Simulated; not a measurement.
# C₂H₁₀GaNOSi: single points with varied inputs

Aim: run C₂H₁₀GaNOSi under a spread of inputs, and see what each costs and gives.

Method: the settings change from run to run; program: unnamed code, Gaussian basis.

1 further run of the same task is left out (it didn't finish). Runs told in other sessions of the task aren't counted.

### 1 The geometry

The structure was relaxed beforehand with PBE0-D4 in a triple-zeta def2 set.

SMILES `NC(O)([SiH3])[CH2][GaH2]`, 16 atoms, charge 0, spin multiplicity 1.

Atoms are counted from 1 here; the program's logs count them from 0.

Bond lengths: N1–C2 1.427 Å, N1–H7 1.008 Å, N1–H8 1.012 Å, C2–O3 1.504 Å, C2–Si4 1.904 Å, C2–C5 1.525 Å, O3–H9 0.966 Å, Si4–H10 1.482 Å, Si4–H11 1.488 Å, Si4–H12 1.489 Å, C5–Ga6 2.017 Å, C5–H13 1.090 Å, C5–H14 1.093 Å, Ga6–H15 1.570 Å, Ga6–H16 1.579 Å. Angles: C2–N1–H7 115.2°, C2–N1–H8 113.3°, H7–N1–H8 110.4°, N1–C2–O3 106.6°, N1–C2–Si4 113.1°, N1–C2–C5 114.6°, O3–C2–Si4 106.0°, O3–C2–C5 101.8°, Si4–C2–C5 113.5°, C2–O3–H9 105.6°, C2–Si4–H10 108.6°, C2–Si4–H11 108.5°, C2–Si4–H12 110.7°, H10–Si4–H11 110.1°, H10–Si4–H12 110.2°, H11–Si4–H12 108.8°, C2–C5–Ga6 94.5°, C2–C5–H13 111.4° and more.

Geometry (Å):

```
atom    x (Å)    y (Å)    z (Å)
  N1  -0.3953  -1.5898   0.1876
  C2   0.1287  -0.2905  -0.0820
  O3   0.5904   0.2696   1.2354
 Si4   1.6668  -0.3247  -1.2044
  C5  -0.9131   0.7377  -0.5088
 Ga6  -1.2553   1.4040   1.3644
  H7  -0.0806  -2.3166  -0.4356
  H8  -1.4040  -1.6057   0.2663
  H9   0.7340  -0.4956   1.8071
 H10   2.2189   1.0476  -1.2913
 H11   1.2554  -0.7974  -2.5542
 H12   2.6928  -1.2576  -0.6611
 H13  -1.7171   0.2759  -1.0810
 H14  -0.4824   1.5409  -1.1118
 H15  -0.8657   2.8714   1.7628
 H16  -2.1734   0.5305   2.3065
```

### 2 wB97X/ANO-RCC-VTZP

Options: unrestricted orbitals, atoms shaken by 0.03 Å, finite nuclei.

File in.yaml:

```yaml
crystal:
  periodic: [false, false, false]
  atoms:
    - {symbol: N, position_ang: [-0.323471, -1.637436, 0.177781]}
    - {symbol: C, position_ang: [0.117550, -0.242582, -0.113821]}
    - {symbol: O, position_ang: [0.592408, 0.200460, 1.275562]}
    - {symbol: Si, position_ang: [1.728951, -0.323138, -1.225804]}
    - {symbol: C, position_ang: [-0.917743, 0.745331, -0.509193]}
    - {symbol: Ga, position_ang: [-1.273247, 1.388007, 1.369751]}
    - {symbol: H, position_ang: [-0.099589, -2.317956, -0.417281]}
    - {symbol: H, position_ang: [-1.471675, -1.607467, 0.260689]}
    - {symbol: H, position_ang: [0.713524, -0.548367, 1.764056]}
    - {symbol: H, position_ang: [2.225164, 1.039779, -1.304165]}
    - {symbol: H, position_ang: [1.285162, -0.840979, -2.573898]}
    - {symbol: H, position_ang: [2.728678, -1.228335, -0.621095]}
    - {symbol: H, position_ang: [-1.731236, 0.324738, -1.082289]}
    - {symbol: H, position_ang: [-0.543655, 1.466321, -1.115762]}
    - {symbol: H, position_ang: [-0.867793, 2.891401, 1.730417]}
    - {symbol: H, position_ang: [-2.222109, 0.596337, 2.292106]}
basis:
  gaussian: {orbitals: ANO-RCC-VTZP, nuclear_model: gaussian}
magnetization: {spin_polarized: true, initial_magnetization: 0}
hamiltonian: {xc: {name: wB97X}}
```

Launch:

```
$ dft run in.yaml --threads 2 --pin off --events-out ev --progress --plain --max-ram 32768MiB --backend cuda --devices 0, --max-vram 18GiB
```

The log of the run:

```text
Functional definition: wB97X
  name "wB97X"
  cite "Chai & Head-Gordon, J. Chem. Phys. 128, 084106 (2008) doi:10.1063/1.2834918"
  cite "Becke, J. Chem. Phys. 107, 8554 (1997) doi:10.1063/1.475007"
  parameter omega = 0.3/bohr
  parameter cx = 0.157706
  parameter cx1 = 0.726479
  parameter cx2 = 1.04760
  parameter cx3 = -5.70635
  parameter cx4 = 13.2794
  parameter css1 = -4.33879
  parameter css2 = 18.2308
  parameter css3 = -31.7430
  parameter css4 = 17.2901
  parameter cos1 = 2.37031
  parameter cos2 = -11.3995
  parameter cos3 = 6.58405
  parameter cos4 = -3.78132
  # The coefficients of nought are those of the uniform gas.
  exchange = spin_sum(e_x_unif_sr(omega)*poly(b97_u_x, 1 - cx, cx1, cx2, cx3, cx4)) + cx*exact_x_sr(omega)
      + exact_x_lr(omega)
  correlation = spin_sum(e_c_pw_same_spin*poly(b97_u_same, 1, css1, css2, css3, css4))
      + integral(e_c_pw_opposite_spin*poly(b97_u_opposite, 1, cos1, cos2, cos3, cos4))
2294 factors; their error is unknown
630 factors; integrals over basis functions are off by at most 6.3e-6 eV
mean field evaluation 1: about -66560.8604 eV, gradient 4.6e1 eV
mean field evaluation 2: about -66561.8656 eV, gradient 4.7e1 eV
mean field evaluation 4: about -66568.5776 eV, gradient 2.5e0 eV
mean field evaluation 8: about -66568.5956 eV, gradient 7.7e-2 eV
mean field evaluation 16: about -66568.7862 eV, gradient 2.7e-4 eV
mean field -66568.78622787 eV, -2446.3577719301 hartree, gradient 7.6e-5 eV, S^2 0.000000; 0 other end points of the search recorded, 0 dependent functions left out
reference -66568.78616258 eV, -2446.3577695311 hartree; 41, 41 occupied and 296, 296 virtual orbitals, 2294 factors
Total energy: -66568.78616258 eV, -2446.3577695311 hartree
Relativity: scalar
```

Run time: 11 s. Hardware: 1 × H100 (card shared with other runs) with 2 threads of AMD EPYC 7R13, shared host; peak host memory 1.3 GiB.

⟨S²⟩ 0.000.

### 3 B3LYP5/def2-SVPD

Options: charge -1, multiplicity 2, restricted open-shell orbitals, the search for lower states set to off.

File in.yaml:

```yaml
crystal:
  periodic: [false, false, false]
  atoms:
    - {symbol: N, position_ang: [-0.395308, -1.589796, 0.187642]}
    - {symbol: C, position_ang: [0.128687, -0.290491, -0.082047]}
    - {symbol: O, position_ang: [0.590387, 0.269586, 1.235391]}
    - {symbol: Si, position_ang: [1.666807, -0.324733, -1.204412]}
    - {symbol: C, position_ang: [-0.913142, 0.737728, -0.508788]}
    - {symbol: Ga, position_ang: [-1.255335, 1.404025, 1.364383]}
    - {symbol: H, position_ang: [-0.080637, -2.316554, -0.435588]}
    - {symbol: H, position_ang: [-1.404017, -1.605665, 0.266294]}
    - {symbol: H, position_ang: [0.734005, -0.495608, 1.807127]}
    - {symbol: H, position_ang: [2.218919, 1.047649, -1.291341]}
    - {symbol: H, position_ang: [1.255391, -0.797389, -2.554188]}
    - {symbol: H, position_ang: [2.692842, -1.257598, -0.661083]}
    - {symbol: H, position_ang: [-1.717123, 0.275949, -1.080990]}
    - {symbol: H, position_ang: [-0.482441, 1.540922, -1.111764]}
    - {symbol: H, position_ang: [-0.865672, 2.871438, 1.762843]}
    - {symbol: H, position_ang: [-2.173363, 0.530517, 2.306521]}
basis:
  gaussian: {orbitals: def2-SVPD}
total_charge: -1
magnetization: {spin_polarized: false, initial_magnetization: 1}
hamiltonian: {xc: {name: B3LYP5}}
scf: {lower_state_search: off}
output: {forces: true}
```

Launch:

```
$ dft run in.yaml --threads 2 --pin off --events-out ev --progress --plain --max-ram 32768MiB --backend cpu
```

The log of the run, shortened:

```text
Functional definition: B3LYP5
  name "B3LYP5"
  cite "Stephens, Devlin, Chabalowski & Frisch, J. Phys. Chem. 98, 11623 (1994) doi:10.1021/j100096a001"
  cite "Becke, Phys. Rev. A 38, 3098 (1988) doi:10.1103/PhysRevA.38.3098"
  cite "Lee, Yang & Parr, Phys. Rev. B 37, 785 (1988) doi:10.1103/PhysRevB.37.785"
  cite "Vosko, Wilk & Nusair, Can. J. Phys. 58, 1200 (1980) doi:10.1139/p80-159"
[...]
2020 factors; their error is unknown
[...]
mean field -66008.73553751 eV, -2425.7762886757 hartree, gradient 6.8e-6 eV, S^2 0.750000; 0 other end points of the search recorded, 0 dependent functions left out
[...]
reference -66008.73587539 eV, -2425.7763010923 hartree; 42, 41 occupied and 183, 184 virtual orbitals, 2020 factors
Total energy: -66008.73587539 eV, -2425.7763010923 hartree
Atom 0 at    -0.395308    -1.589796     0.187642 Å, force    -0.069288    -0.100211     0.191770 eV/Å
[...]
Atom 8 at     0.734005    -0.495608     1.807127 Å, force     0.210949    -0.377431     0.521939 eV/Å
Atom 9 at     2.218919     1.047649    -1.291341 Å, force     0.109462     0.292998     0.048134 eV/Å
Atom 10 at     1.255391    -0.797389    -2.554188 Å, force    -0.097851    -0.198547    -0.297123 eV/Å
Atom 11 at     2.692842    -1.257598    -0.661083 Å, force     0.181600     0.007653    -0.150134 eV/Å
Atom 12 at    -1.717123     0.275949    -1.080990 Å, force    -0.262543    -0.189532    -0.192037 eV/Å
Atom 13 at    -0.482441     1.540922    -1.111764 Å, force     0.121213     0.245739    -0.150139 eV/Å
Atom 14 at    -0.865672     2.871438     1.762843 Å, force     0.106520     0.169722     0.080735 eV/Å
Atom 15 at    -2.173363     0.530517     2.306521 Å, force    -0.107150    -0.059307     0.119681 eV/Å
Dipole moment:    -0.087080    -0.269171    -0.527797 e Å
Checks for a lower state left out: stability, starts, cluster_reference, orbital_swaps, neighbouring_geometries, increment
```

It took 15 s on 2 threads of AMD EPYC 7R13, shared host; peak memory 1 GiB.

Largest force 0.822 eV/Å.

### 4 rPW86-PBE/def2-mTZVPP

Options: atoms shaken by 0.03 Å, finite nuclei, relativity set to scalar.

File in.yaml:

```yaml
crystal:
  periodic: [false, false, false]
  atoms:
    - {symbol: N, position_ang: [-0.430998, -1.567986, 0.188909]}
    - {symbol: C, position_ang: [0.168141, -0.312216, -0.084342]}
    - {symbol: O, position_ang: [0.611741, 0.290234, 1.236878]}
    - {symbol: Si, position_ang: [1.712749, -0.302571, -1.185765]}
    - {symbol: C, position_ang: [-0.929038, 0.757072, -0.466635]}
    - {symbol: Ga, position_ang: [-1.263617, 1.381681, 1.362474]}
    - {symbol: H, position_ang: [-0.109860, -2.320120, -0.438714]}
    - {symbol: H, position_ang: [-1.443458, -1.605010, 0.291934]}
    - {symbol: H, position_ang: [0.724611, -0.532666, 1.763060]}
    - {symbol: H, position_ang: [2.193006, 1.024304, -1.313907]}
    - {symbol: H, position_ang: [1.258114, -0.710661, -2.516568]}
    - {symbol: H, position_ang: [2.665346, -1.233234, -0.673439]}
    - {symbol: H, position_ang: [-1.678318, 0.294858, -1.114034]}
    - {symbol: H, position_ang: [-0.519394, 1.570708, -1.156093]}
    - {symbol: H, position_ang: [-0.886702, 2.872981, 1.784716]}
    - {symbol: H, position_ang: [-2.218376, 0.548568, 2.351423]}
basis:
  gaussian: {orbitals: def2-mTZVPP, nuclear_model: gaussian}
hamiltonian: {xc: {name: rPW86-PBE}, pseudopotentials: {relativity: scalar}}
output: {forces: true}
```

Launched as before.

The log of the run, shortened:

```text
Functional definition: rPW86-PBE
  name "rPW86-PBE"
  cite "Murray, Lee & Langreth, J. Chem. Theory Comput. 5, 2754 (2009) doi:10.1021/ct900365q"
  cite "Perdew, Burke & Ernzerhof, Phys. Rev. Lett. 77, 3865 (1996) doi:10.1103/PhysRevLett.77.3865"
  parent pbe
[...]
1872 factors; their error is unknown
[...]
mean field -66500.64973939 eV, -2443.8538021633 hartree, gradient 9.4e-6 eV, S^2 0.000000; 0 other end points of the search recorded, 0 dependent functions left out
[...]
reference -66500.64987980 eV, -2443.8538073232 hartree; 41, 41 occupied and 158, 158 virtual orbitals, 1872 factors
Total energy: -66500.64987980 eV, -2443.8538073232 hartree
Relativity: scalar
Atom 0 at    -0.430998    -1.567986     0.188909 Å, force     0.734694    -1.541909    -0.327497 eV/Å
Atom 1 at     0.168141    -0.312216    -0.084342 Å, force    -1.575925     1.473158    -0.584114 eV/Å
[...]
Atom 6 at    -0.109860    -2.320120    -0.438714 Å, force    -0.261620     0.322478     0.478895 eV/Å
Atom 7 at    -1.443458    -1.605010     0.291934 Å, force     0.002420     0.308556    -0.096696 eV/Å
Atom 8 at     0.724611    -0.532666     1.763060 Å, force     0.088216     0.353411     0.340773 eV/Å
Atom 9 at     2.193006     1.024304    -1.313907 Å, force     0.583529     1.256639     0.091274 eV/Å
Atom 10 at     1.258114    -0.710661    -2.516568 Å, force    -0.045971    -0.291588    -0.493358 eV/Å
Atom 11 at     2.665346    -1.233234    -0.673439 Å, force     0.957928    -0.731052     0.399809 eV/Å
Atom 12 at    -1.678318     0.294858    -1.114034 Å, force    -0.297681    -0.189059     0.221301 eV/Å
Atom 13 at    -0.519394     1.570708    -1.156093 Å, force    -0.186110    -0.623745     0.984917 eV/Å
Atom 14 at    -0.886702     2.872981     1.784716 Å, force    -0.031196    -0.306160    -0.085914 eV/Å
Atom 15 at    -2.218376     0.548568     2.351423 Å, force     0.255238     0.109566    -0.249285 eV/Å
Dipole moment:     0.161703    -0.621016    -0.387729 e Å
```

Wall time 11 s (2 threads of AMD EPYC 7R13, shared host); peak memory 0.41 GiB.

Largest force 2.461 eV/Å, dipole 3.60 D.

### 5 BHLYP/def2-TZVPD

File in.yaml:

```yaml
crystal:
  periodic: [false, false, false]
  atoms:
    - {symbol: N, position_ang: [-0.395308, -1.589796, 0.187642]}
    - {symbol: C, position_ang: [0.128687, -0.290491, -0.082047]}
    - {symbol: O, position_ang: [0.590387, 0.269586, 1.235391]}
    - {symbol: Si, position_ang: [1.666807, -0.324733, -1.204412]}
    - {symbol: C, position_ang: [-0.913142, 0.737728, -0.508788]}
    - {symbol: Ga, position_ang: [-1.255335, 1.404025, 1.364383]}
    - {symbol: H, position_ang: [-0.080637, -2.316554, -0.435588]}
    - {symbol: H, position_ang: [-1.404017, -1.605665, 0.266294]}
    - {symbol: H, position_ang: [0.734005, -0.495608, 1.807127]}
    - {symbol: H, position_ang: [2.218919, 1.047649, -1.291341]}
    - {symbol: H, position_ang: [1.255391, -0.797389, -2.554188]}
    - {symbol: H, position_ang: [2.692842, -1.257598, -0.661083]}
    - {symbol: H, position_ang: [-1.717123, 0.275949, -1.080990]}
    - {symbol: H, position_ang: [-0.482441, 1.540922, -1.111764]}
    - {symbol: H, position_ang: [-0.865672, 2.871438, 1.762843]}
    - {symbol: H, position_ang: [-2.173363, 0.530517, 2.306521]}
basis:
  gaussian: {orbitals: def2-TZVPD}
hamiltonian: {xc: {name: BHLYP}}
output: {forces: true}
```

Launch:

```
$ dft run in.yaml --threads 2 --pin off --events-out ev --progress --plain --max-ram 32768MiB --backend cuda --devices 0, --max-vram 18GiB
```

The log of the run, shortened:

```text
Functional definition: BHLYP
  name "BHLYP"
  cite "Becke, J. Chem. Phys. 98, 1372 (1993) doi:10.1063/1.464304"
  cite "Becke, Phys. Rev. A 38, 3098 (1988) doi:10.1103/PhysRevA.38.3098"
  cite "Lee, Yang & Parr, Phys. Rev. B 37, 785 (1988) doi:10.1103/PhysRevB.37.785"
[...]
2135 factors; their error is unknown
[...]
mean field -66027.55532625 eV, -2426.4679031553 hartree, gradient 2.2e-5 eV, S^2 0.000000; 0 other end points of the search recorded, 0 dependent functions left out
[...]
reference -66027.55557083 eV, -2426.4679121434 hartree; 41, 41 occupied and 297, 297 virtual orbitals, 2135 factors
Total energy: -66027.55557083 eV, -2426.4679121434 hartree
Atom 0 at    -0.395308    -1.589796     0.187642 Å, force    -0.249189    -0.149766    -0.192357 eV/Å
Atom 1 at     0.128687    -0.290491    -0.082047 Å, force     0.214333     0.067963    -0.074167 eV/Å
[...]
Atom 6 at    -0.080637    -2.316554    -0.435588 Å, force    -0.144741     0.249264     0.225353 eV/Å
Atom 7 at    -1.404017    -1.605665     0.266294 Å, force     0.377134    -0.043785    -0.030813 eV/Å
Atom 8 at     0.734005    -0.495608     1.807127 Å, force    -0.019384     0.449060    -0.220171 eV/Å
Atom 9 at     2.218919     1.047649    -1.291341 Å, force    -0.090817    -0.242280     0.011428 eV/Å
Atom 10 at     1.255391    -0.797389    -2.554188 Å, force     0.066058     0.077327     0.233179 eV/Å
Atom 11 at     2.692842    -1.257598    -0.661083 Å, force    -0.183839     0.158866    -0.087496 eV/Å
Atom 12 at    -1.717123     0.275949    -1.080990 Å, force     0.221184     0.127778     0.139955 eV/Å
Atom 13 at    -0.482441     1.540922    -1.111764 Å, force    -0.111025    -0.236024     0.146489 eV/Å
Atom 14 at    -0.865672     2.871438     1.762843 Å, force    -0.029511    -0.062681    -0.010746 eV/Å
Atom 15 at    -2.173363     0.530517     2.306521 Å, force     0.043005     0.051842    -0.038970 eV/Å
Dipole moment:     0.080504    -0.524892    -0.348801 e Å
```

It took 7 s on 1 × H100 (card shared with other runs) with 2 threads of AMD EPYC 7R13, shared host; peak host memory 0.98 GiB.

Largest force 0.615 eV/Å, dipole 3.05 D.

### 6 MP2/aug-pcseg-2

Options: unrestricted orbitals, a grid of angular degree 11, correlated electrons set to outside_noble_gas.

in.yaml: that of step 5 with these lines changed.

```diff
@@ -20,4 +20,5 @@
 basis:
-  gaussian: {orbitals: def2-TZVPD}
-hamiltonian: {xc: {name: BHLYP}}
-output: {forces: true}
+  gaussian: {orbitals: aug-pcseg-2, final_grid: {core_spheres: 5, valence_spheres: 4, degree: 11}}
+magnetization: {spin_polarized: true, initial_magnetization: 0}
+hamiltonian: {xc: {name: HF}}
+correlation: {method: mp2, electrons: outside_noble_gas}
```

Launched as before.

The log of the run:

```text
Functional definition: HF
  name "HF"
  cite "Fock, Z. Phys. 61, 126 (1930) doi:10.1007/BF01340294"
  parent pbe
  exchange = exact_x
  correlation = 0
3169 factors; integrals over basis functions are off by at most 9.1e-4 eV
mean field evaluation 1: about -65929.9988 eV, gradient 3.5e1 eV
mean field evaluation 2: about -65930.0030 eV, gradient 3.5e1 eV
mean field evaluation 4: about -65936.1770 eV, gradient 3.7e0 eV
mean field evaluation 8: about -65936.2829 eV, gradient 6.5e-4 eV
mean field -65936.28293421 eV, -2423.1137046143 hartree, gradient 1.1e-6 eV, S^2 0.000000; 0 other end points of the search recorded, 0 dependent functions left out
23 core orbitals not correlated, not the lowest: weight in the atoms' cores, before any rotation towards them, 0.978 or more for the frozen orbitals, at most 0.015 for the correlated occupied ones
reference -65936.28293421 eV, -2423.1137046143 hartree; 18, 18 occupied and 482, 482 virtual orbitals, 3169 factors
second order -27.69638914 eV of doubles, -0.00000000 eV of singles
Total energy: -65963.97932334 eV, -2424.1315281418 hartree
```

Run time: 7 s. Hardware: 1 × H100 (card shared with other runs) with 2 threads of AMD EPYC 7R13, shared host; peak host memory 1.2 GiB.

⟨S²⟩ 0.000.

### 7 LC-wPBE/def2-TZVPP

This run has charge +1, multiplicity 2, atoms shaken by 0.08 Å, relativity set to none.

File in.yaml:

```yaml
crystal:
  periodic: [false, false, false]
  atoms:
    - {symbol: N, position_ang: [-0.373768, -1.492413, -0.089777]}
    - {symbol: C, position_ang: [0.044889, -0.270947, -0.140587]}
    - {symbol: O, position_ang: [0.515904, 0.296436, 1.142721]}
    - {symbol: Si, position_ang: [1.693972, -0.236255, -1.169086]}
    - {symbol: C, position_ang: [-0.740467, 0.703777, -0.421070]}
    - {symbol: Ga, position_ang: [-1.204446, 1.340573, 1.351567]}
    - {symbol: H, position_ang: [0.024386, -2.207249, -0.439968]}
    - {symbol: H, position_ang: [-1.324380, -1.628770, 0.242142]}
    - {symbol: H, position_ang: [0.744878, -0.442849, 1.841988]}
    - {symbol: H, position_ang: [2.305463, 1.022701, -1.387214]}
    - {symbol: H, position_ang: [1.213731, -0.758573, -2.576677]}
    - {symbol: H, position_ang: [2.709948, -1.394861, -0.745917]}
    - {symbol: H, position_ang: [-1.665886, 0.351227, -1.154939]}
    - {symbol: H, position_ang: [-0.579093, 1.563375, -1.171747]}
    - {symbol: H, position_ang: [-0.800768, 2.803669, 1.714810]}
    - {symbol: H, position_ang: [-2.301018, 0.476353, 2.328544]}
basis:
  gaussian: {orbitals: def2-TZVPP}
total_charge: 1
magnetization: {spin_polarized: true, initial_magnetization: 1}
hamiltonian: {xc: {name: LC-wPBE}, pseudopotentials: {relativity: none}}
```

Same command.

The log of the run, shortened:

```text
Functional definition: LC-wPBE
  name "LC-wPBE"
  cite "Vydrov & Scuseria, J. Chem. Phys. 125, 234109 (2006) doi:10.1063/1.2409292"
  cite "Heyd & Scuseria, J. Chem. Phys. 120, 7274 (2004) doi:10.1063/1.1668634"
  cite "Ernzerhof & Perdew, J. Chem. Phys. 109, 3313 (1998) doi:10.1063/1.476928"
  cite "Perdew, Burke & Ernzerhof, Phys. Rev. Lett. 77, 3865 (1996) doi:10.1103/PhysRevLett.77.3865"
  parent pbe
[...]
1912 factors; their error is unknown
623 factors; integrals over basis functions are off by at most 2.7e-5 eV
[...]
mean field -66006.90578776 eV, -2425.7090466126 hartree, gradient 2.5e-5 eV, S^2 0.761327; 4 other end points of the search recorded, 0 dependent functions left out
reference -66006.90578777 eV, -2425.7090466130 hartree; 41, 40 occupied and 313, 314 virtual orbitals, 1912 factors
Total energy: -66006.90578777 eV, -2425.7090466130 hartree
```

Run time: 9.5 s. Hardware: 1 × H100 (card shared with other runs) with 2 threads of AMD EPYC 7R13, shared host; peak host memory 0.94 GiB.

⟨S²⟩ 0.761.

(Continued in part 2 of 2.)
